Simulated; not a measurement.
# TiHg: lattice vibrations and screening, part 3 of 3

The task, for TiHg: relax the cell, relax to small forces and stress, get the zone-centre modes and read the electric field gradients at the nuclei.

DFT PBEsol, scalar-relativistic, plane waves, PAW. The steps go on from the part before.

## (5) Zone-centre modes

Contents of input.yaml:

```yaml
crystal:
  lattice:
    - [2.9762723733, 0.0, 0.0]
    - [0.0, 2.9762723733, 0.0]
    - [0.0, 0.0, 4.0404409036]
  atoms:
    - { symbol: Ti, position: [0.5, 0.5, 0.5] }
    - { symbol: Hg, position: [0.0, 0.0, 0.0] }
basis:
  ecutwfc: 420
kpoints:
  mp_grid: { grid: [14, 14, 10] }
hamiltonian:
  xc: pbesol
scf:
  occupations: { method: fermi_dirac, width: 0.15 }
output:
  eigenvalues: true
phonons:
  method: dfpt
  eigenvectors: true
```

Launch:

```bash
> dft run input.yaml --threads 1 --pin off --max-ram 2560MiB --backend cpu --events-out ev --progress --plain --runs-dir out
```

What it wrote:

```text
Warning: RAYON_NUM_THREADS=1 ignored (pool sized by the plan → 1); use --threads N
zone centre: on kpoints.mp_grid the ground state, and the responses unless they are solved on pairs of k-points, stand on 384 of the mesh's 1960 k-points, reduced under 8 symmetry operations, with k and −k counted as one. Each operation leaves every solved displacement unchanged or reverses it
Engine: dft, aarch64-unknown-linux-gnu
Pseudopotentials: kind: paw
Pseudopotential: Ti, paw, valence charge 12, recommended cutoff 420 eV (normal), Ti.paw
Pseudopotential: Hg, paw, valence charge 20, recommended cutoff 420 eV (normal), Hg.paw
Functional definition: PBEsol
  exchange = pbesol_x
  correlation = pbesol_c
Crystal: 2 atoms, lattice volume = 35.791 Å³
Basis set: ecut = 420 eV, 681 PW (Γ), exchange–correlation on 40×40×60 points (8 copies of the dense FFT grid, shifted against one another)
Bands: 20, of which v1, the nominal top of the filled ones, is band 16 counted from 1 (15 counted from 0)
Symmetry: 16 space group operations
k-points: 384 of 1960 (irreducible under 8 space group operations)
Non-local potential: Ti, projectors of the file, l = 0: 3, l = 1: 2, l = 2: 3, l = 3: 1
Non-local potential: Hg, projectors of the file, l = 0: 3, l = 1: 2, l = 2: 2, l = 3: 1
PAW form: soft (Blöchl's): semilocal exchange-correlation on the pseudo side does not see the compensation charge
PAW frozen core: Ti, regenerated for the run's functional, and the local potential with it (the file was generated under x = pbe(κ = 0.804, μ = 0.2195149727645171), c = pbe(β = 0.06672455060314922))
PAW frozen core: Hg, regenerated for the run's functional, and the local potential with it (the file was generated under x = pbe(κ = 0.804, μ = 0.2195149727645171), c = pbe(β = 0.06672455060314922))
PAW one-centre angular grid: Ti, 590 points (default); XC on 64 Gauss nodes
PAW one-centre angular grid: Hg, 590 points (default); XC on 64 Gauss nodes
Initial density: superposition of atomic densities (neutral atoms: chi_scale 0, normalization atom), corrected by the library's trained network
Initial wavefunctions: pseudopotential atomic-orbital guess
Functional: x = pbesol(κ = 0.804, μ = 0.12345679012345678), c = pbesol(β = 0.046)
SCF iter   1: F=—  HF=-16142.284702 eV  |F-HF|=—  |Δ(HF+E_count)|=         —  Δρ=7.89e-3  dr2=2.54e-2  ethr=1.77e-3  ⟨swp⟩=4.5  Hψ=28221  notcnv=0
preconditioner: auto → Kerker (q_TF=auto, 2.678 Å⁻¹)  [metal: Δε(μ)=0.021 eV  Ē_g=7.596 eV  σ=0.150 eV  W_gap=0.03  n_scr=14 (ndim 8)  ℏωp=24.8 eV  f_vac=0.000  D(μ)=2.38/eV (n_scr^D=28)]
SCF iter   2: F=—  HF=-16142.280080 eV  |F-HF|=—  |Δ(HF+E_count)|=   4.62e-3  Δρ=2.06e-3  dr2=1.32e-3  ethr=7.94e-5  ⟨swp⟩=2.1  Hψ=12775  notcnv=0
SCF iter   3: F=—  HF=-16142.279837 eV  |F-HF|=—  |Δ(HF+E_count)|=   2.43e-4  Δρ=8.70e-4  dr2=2.86e-4  ethr=4.12e-6  ⟨swp⟩=2.4  Hψ=10920  notcnv=0
SCF iter   4: F=—  HF=-16142.279783 eV  |F-HF|=—  |Δ(HF+E_count)|=   5.33e-5  Δρ=1.91e-4  dr2=2.19e-5  ethr=8.95e-7  ⟨swp⟩=2.0  Hψ=10809  notcnv=0
SCF iter   5: F=—  HF=-16142.279784 eV  |F-HF|=—  |Δ(HF+E_count)|=   7.50e-7  Δρ=5.61e-5  dr2=2.12e-6  ethr=6.85e-8  ⟨swp⟩=2.0  Hψ=9043  notcnv=0
SCF iter   6: F=—  HF=-16142.279780 eV  |F-HF|=—  |Δ(HF+E_count)|=   3.57e-6  Δρ=2.29e-5  dr2=2.33e-7  ethr=6.62e-9  ⟨swp⟩=2.1  Hψ=10095  notcnv=0
SCF iter   7: F=—  HF=-16142.279780 eV  |F-HF|=—  |Δ(HF+E_count)|=   4.03e-8  Δρ=4.89e-6  dr2=7.85e-9  ethr=7.28e-10  ⟨swp⟩=2.3  Hψ=12207  notcnv=0
SCF iter   8: F=—  HF=-16142.279780 eV  |F-HF|=—  |Δ(HF+E_count)|=  4.84e-10  Δρ=1.46e-6  dr2=7.44e-10  ethr=2.45e-11  ⟨swp⟩=2.0  Hψ=8564  notcnv=0
SCF iter   9: F=—  HF=-16142.279780 eV  |F-HF|=—  |Δ(HF+E_count)|=  1.20e-10  Δρ=2.81e-7  dr2=2.12e-11  ethr=2.33e-12  ⟨swp⟩=2.3  Hψ=9812  notcnv=0
SCF iter  10: F=-16142.279780 eV  HF=-16142.279780 eV  |F-HF|=0.00e0  |Δ(HF+E_count)|=    0.00e0  Δρ=4.83e-8  dr2=4.73e-13  ethr=1.00e-12  ⟨swp⟩=5.0  Hψ=30192  notcnv=0
SCF 1 converged in 10 iterations: F = -16142.279780 eV  dr2 = 4.73e-13
DFPT response loops at Γ: preconditioner auto → Kerker (q_TF=auto, 2.678 Å⁻¹) (partly filled bands, converged f_vac=0.000); β = 1.00, the filter's whole step (`scf.mixing.beta` (0.50) is not read by the response loops under this deck's `scf.mixing.preconditioner`; to damp them name `kerker` or `kerker_dos`, under which they read `scf.mixing.beta`, and type it under 1.00, their step now; both keys bind the ground state too); Broyden in place of MSR1
SCF converged after 10 iterations
Free energy (F): -16142.279780 eV
Harris-Foulkes:  -16142.279780 eV  (|F-HF|=0.00e0)
Internal energy: -16142.106623 eV  (E = F + TS)
E sigma→0 (E₀):  -16142.193202 eV
Entropy (-TS):   -0.173158 eV (-86.579 meV/atom)
Fermi energy:    16.914044 eV
--- Per-component energies (eV) ---
  E_band       = -476.541385
  E_kinetic    = 876.886485
  E_local      = -3088.719700  (includes V_loc(G=0)·N_el)
  E_nonlocal   = 82.983333
  E_hartree    = 1324.366481
  E_xc         = -317.580520
  E_vxc        = -385.827341  (∫ρ·V_xc dr)
  E_paw        = -10820.978183  (= ΣΔE_a)
  E_vpaw       = -610.598150  (= ΣTr[D̂ρ^β])
  E_aug_tail   = 0.001021  (compensation charges beyond the density's cutoff)
  E_ewald      = -4199.533575
  E_core_change = 0.468036  (= ΣΔE_core)
  E_smearing   = -0.173158  (= −TS)
  E_closure    = 0.000000  (closes the sum)
  Σ components = -16142.279780   (vs F -16142.279780, Δ=0.00e0)
--- Band table (eV; the first three rows and the last of 384) ---
  k-point 0: bands = ["-98.6401", "-46.9982", "-46.9748", "-46.9748", "-39.8685", "-16.3619", "-16.0185", "-16.0185", "7.3122", "8.1990", "8.7218", "9.8672", "9.8672", "10.3812", "16.4087", "16.5803", "17.9922", "18.9520", "18.9520", "19.4976"]
  k-point 1: bands = ["-98.6401", "-46.9983", "-46.9748", "-46.9748", "-39.8684", "-16.3639", "-16.0186", "-16.0186", "7.3835", "8.2060", "8.7870", "9.8720", "9.8720", "10.3828", "16.1772", "16.3797", "17.8863", "18.8648", "18.8648", "19.4907"]
  k-point 2: bands = ["-98.6401", "-46.9985", "-46.9748", "-46.9748", "-39.8680", "-16.3690", "-16.0188", "-16.0188", "7.5678", "8.2243", "8.9991", "9.8848", "9.8848", "10.3873", "15.1379", "16.3042", "17.7569", "18.6524", "18.6524", "19.4729"]
  k-point 383: bands = ["-98.6371", "-47.0238", "-47.0238", "-46.9900", "-39.8055", "-16.3119", "-16.2763", "-16.2763", "8.3818", "8.9725", "8.9725", "10.1631", "11.1345", "14.7389", "15.1553", "15.1553", "18.3376", "18.5444", "20.2418", "22.7163"]
--- Phonons (Γ-DFPT): 4 representative perturbations + reference, on 384 of 1960 k-points (Σ response iterations 12) ---
  k mesh reduced under 8 symmetry operations, with k and −k counted as one. Each operation leaves every solved displacement unchanged or reverses it
  ASR residual: 6.435e-3 → 0.000e0 eV/Å²; symmetrization residual: 1.571e-5 eV/Å²
  ASR residual per site (eV/Å²): 6.43e-3 2.94e-4
  Γ frequencies (cm⁻¹): 0.00 0.00 0.00 150.15 150.15 200.83
  non-analytic LO–TO correction: not included (Born effective charges unavailable; polar crystals: no LO–TO splitting at Γ)
```

It took 2.9 min on 1 thread of Arm Neoverse N1, shared host; peak memory 1 GiB.

The optical modes at Γ, the three translations left out (i: imaginary):

| cm⁻¹ | meV | modes |
| --- | --- | --- |
| 150 | 18.6 | 2 |
| 201 | 24.9 | 1 |

Displacements in the lowest optical mode (150 cm⁻¹), eigenvector over the root of the mass, scaled so that the longest move is 1. It is one member of a degenerate level, so its direction within the level is arbitrary.

| atom | x | y | z |
| --- | --- | --- | --- |
| Ti1 | 0.00 | 1.00 | 0.00 |
| Hg2 | 0.00 | -0.24 | 0.00 |

Displacements in the highest mode (201 cm⁻¹), eigenvector over the root of the mass, scaled so that the longest move is 1.

| atom | x | y | z |
| --- | --- | --- | --- |
| Ti1 | 0.00 | 0.00 | 1.00 |
| Hg2 | 0.00 | 0.00 | -0.24 |

## (6) Field gradients

input.yaml, as its differences from that of step 5:

```diff
@@ -17,5 +17,11 @@
 output:
+  forces: true
+  stress: true
   eigenvalues: true
-phonons:
-  method: dfpt
-  eigenvectors: true
+  efg: {}
+checkpoint:
+  read: start.run
+  write: ck
+  compress: false
+  write_wavefunctions: false
+  write_every: 100000
```

Launch:

```bash
> dft run input.yaml --threads 1 --pin off --max-ram 2560MiB --backend cpu --events-out ev --progress --plain --runs-dir out
```

What it wrote:

```text
Warning: RAYON_NUM_THREADS=1 ignored (pool sized by the plan → 1); use --threads N
Hg: output.efg is read without spin–orbit coupling, which moves field gradients at and beside such atoms by some per cent and up to a factor of two; PAW files take it under magnetization.noncollinear and magnetization.spin_orbit
Engine: dft, aarch64-unknown-linux-gnu
Pseudopotentials: kind: paw
Pseudopotential: Ti, paw, valence charge 12, recommended cutoff 420 eV (normal), Ti.paw
Pseudopotential: Hg, paw, valence charge 20, recommended cutoff 420 eV (normal), Hg.paw
Functional definition: PBEsol
  exchange = pbesol_x
  correlation = pbesol_c
Crystal: 2 atoms, lattice volume = 35.791 Å³
Basis set: ecut = 420 eV, 681 PW (Γ), exchange–correlation on 40×40×60 points (8 copies of the dense FFT grid, shifted against one another)
Bands: 20, of which v1, the nominal top of the filled ones, is band 16 counted from 1 (15 counted from 0)
Symmetry: 16 space group operations
Space group: P4/mmm (ITA 123), of the structure as read, at distance tolerance 3.3e-5 Å
k-points: 216 of 1960
Non-local potential: Ti, projectors of the file, l = 0: 3, l = 1: 2, l = 2: 3, l = 3: 1
Non-local potential: Hg, projectors of the file, l = 0: 3, l = 1: 2, l = 2: 2, l = 3: 1
PAW form: soft (Blöchl's): semilocal exchange-correlation on the pseudo side does not see the compensation charge
PAW frozen core: Ti, regenerated for the run's functional, and the local potential with it (the file was generated under x = pbe(κ = 0.804, μ = 0.2195149727645171), c = pbe(β = 0.06672455060314922))
PAW frozen core: Hg, regenerated for the run's functional, and the local potential with it (the file was generated under x = pbe(κ = 0.804, μ = 0.2195149727645171), c = pbe(β = 0.06672455060314922))
PAW one-centre angular grid: Ti, 590 points (default); XC on 64 Gauss nodes
PAW one-centre angular grid: Hg, 590 points (default); XC on 64 Gauss nodes
Initial density: read from a saved state, or passed on in memory by an earlier SCF of this step, an earlier step, the calling program or the single point that the run made first
Stability of the state it starts from, as read at its close in the unpolarized treatment: not read negative (Ritz values of 1 − χ₀K, real part plus size of imaginary part, from 1.0 to 1.0, by its mixing steps under the symmetry group of the SCF that read it)
Initial wavefunctions: pseudopotential atomic-orbital guess
Functional: x = pbesol(κ = 0.804, μ = 0.12345679012345678), c = pbesol(β = 0.046)
iter 1 solved again at ethr=3.86e-9 eV; its pass at ethr=3.10e-3 eV (dr2=1.24e-6 eV) is discarded
SCF iter   1: F=—  HF=-16142.279780 eV  |F-HF|=—  |Δ(HF+E_count)|=         —  Δρ=1.16e-7  dr2=1.72e-12  ethr=3.86e-9  ⟨swp⟩=3.4  Hψ=29355  notcnv=0
eigensolver tolerance schedule: the retry pair's looser diagonalisation over-reported the residual by 716989.21 of it (diagonalisation noise at 8.34 of the residual, at the tolerance the schedule requests for it); recorded, not acted on — ethr = c·dr2/N_el stays at c = 1.0e-1
preconditioner: auto → Kerker (q_TF=auto, 2.678 Å⁻¹)  [metal: Δε(μ)=0.004 eV  Ē_g=7.511 eV  σ=0.150 eV  W_gap=0.01  n_scr=14 (ndim 8)  ℏωp=24.8 eV  f_vac=0.000  D(μ)=2.40/eV (n_scr^D=28)]
SCF iter   2: F=-16142.279780 eV  HF=-16142.279780 eV  |F-HF|=3.64e-12  |Δ(HF+E_count)|=   4.71e-8  Δρ=6.78e-8  dr2=1.32e-12  ethr=1.00e-12  ⟨swp⟩=4.1  Hψ=13929  notcnv=0
SCF 1 converged in 2 iterations: F = -16142.279780 eV  dr2 = 1.32e-12
SCF converged after 2 iterations
Free energy (F): -16142.279780 eV
Harris-Foulkes:  -16142.279780 eV  (|F-HF|=3.64e-12)
Internal energy: -16142.106623 eV  (E = F + TS)
E sigma→0 (E₀):  -16142.193202 eV
Entropy (-TS):   -0.173158 eV (-86.579 meV/atom)
Fermi energy:    16.914045 eV
--- Per-component energies (eV) ---
  E_band       = -476.541390
  E_kinetic    = 876.886486
  E_local      = -3088.719705  (includes V_loc(G=0)·N_el)
  E_nonlocal   = 82.983330
  E_hartree    = 1324.366488
  E_xc         = -317.580521
  E_vxc        = -385.827342  (∫ρ·V_xc dr)
  E_paw        = -10820.978182  (= ΣΔE_a)
  E_vpaw       = -610.598154  (= ΣTr[D̂ρ^β])
  E_aug_tail   = 0.001021  (compensation charges beyond the density's cutoff)
  E_ewald      = -4199.533575
  E_core_change = 0.468036  (= ΣΔE_core)
  E_smearing   = -0.173158  (= −TS)
  E_closure    = 0.000000  (closes the sum)
  Σ components = -16142.279780   (vs F -16142.279780, Δ=0.00e0)
--- Forces (eV/Å), atoms counted from 1 ---
  atom   1  Ti     0.00000000     0.00000000     0.00000000
  atom   2  Hg     0.00000000     0.00000000     0.00000000
  max |Σ_I F_I| component: 1.62e-29 eV/Å
--- Stress (GPa, compression-positive) ---
        0.001997       0.000000       0.000000
        0.000000       0.001997       0.000000
        0.000000       0.000000      -0.004094
  P = ⅓ Tr σ = -0.0000 GPa (-0.000 kbar)
--- PAW observables at the nuclei: V_zz in 10²¹ V/m², potentials from the cell's mean, atoms counted from 1 ---
  atom   1  Ti V_zz =    +2.652577   η = 0.0000   by run symmetry: allowed
            electrostatic potential = -2535.998961 V   contact ρ = none
  atom   2  Hg V_zz =   -20.660529   η = 0.0000   by run symmetry: allowed
            electrostatic potential = -16796.470121 V   contact ρ = none
--- Band table (eV; the first three rows and the last of 216) ---
  k-point 0: bands = ["-98.6401", "-46.9982", "-46.9748", "-46.9748", "-39.8685", "-16.3619", "-16.0185", "-16.0185", "7.3122", "8.1990", "8.7218", "9.8672", "9.8672", "10.3812", "16.4087", "16.5803", "17.9922", "18.9520", "18.9520", "19.4976"]
  k-point 1: bands = ["-98.6401", "-46.9983", "-46.9748", "-46.9748", "-39.8684", "-16.3639", "-16.0186", "-16.0186", "7.3835", "8.2060", "8.7870", "9.8720", "9.8720", "10.3828", "16.1772", "16.3797", "17.8863", "18.8648", "18.8648", "19.4907"]
  k-point 2: bands = ["-98.6401", "-46.9985", "-46.9748", "-46.9748", "-39.8680", "-16.3690", "-16.0188", "-16.0188", "7.5678", "8.2243", "8.9991", "9.8848", "9.8848", "10.3873", "15.1379", "16.3042", "17.7569", "18.6524", "18.6524", "19.4729"]
  k-point 215: bands = ["-98.6371", "-47.0238", "-47.0238", "-46.9900", "-39.8055", "-16.3119", "-16.2763", "-16.2763", "8.3818", "8.9725", "8.9725", "10.1631", "11.1345", "14.7389", "15.1553", "15.1553", "18.3376", "18.5444", "20.2418", "22.7163"]
```

Run time: 9.9 s. Hardware: 1 thread of Arm Neoverse N1, shared host; peak memory 0.47 GiB.

Field gradients at the distinct sites:

| atom | V_zz (10²¹ V/m²) | η |
| --- | --- | --- |
| Ti1 | 2.65 | 0.00 |
| Hg2 | -20.66 | 0.00 |

## (7) Summary of results

This closing draws on all 3 parts. Changes of volume or cell count from the first structure of part 1.

```
                                                               quantity                                                                      value
                                                           relaxed cell  a = 2.976 Å, b = 2.976 Å, c = 4.040 Å, α = 90.00°, β = 90.00°, γ = 90.00°
                                                   space group (0.01 Å)                                                           P4/mmm (No. 123)
                                                                 volume                                                              17.90 Å³/atom
formation energy (elements from runs with the same settings, not shown)                                                              -0.14 eV/atom
                                                     optical modes at Γ                                                            150 to 201 cm⁻¹
                                                  largest V_zz, in size                                                     20.66 ×10²¹ V/m² at Hg
```

In words: The cell shrank by 2.2 % in volume on relaxing. The start is a reported cell, which holds thermal expansion that this zero-temperature run lacks. No zone-centre mode is imaginary. That tests stability at Γ alone. Hg2 feels the strongest gradient, -20.66 ×10²¹ V/m². η is zero at all sites: each lies on an axis of threefold or higher symmetry, or has no gradient. Spin-orbit coupling is left out, which matters for gradients at heavy nuclei. The runs treat Hg without spin-orbit coupling. In a metal such response values depend on mesh and smearing, which were not converged here.
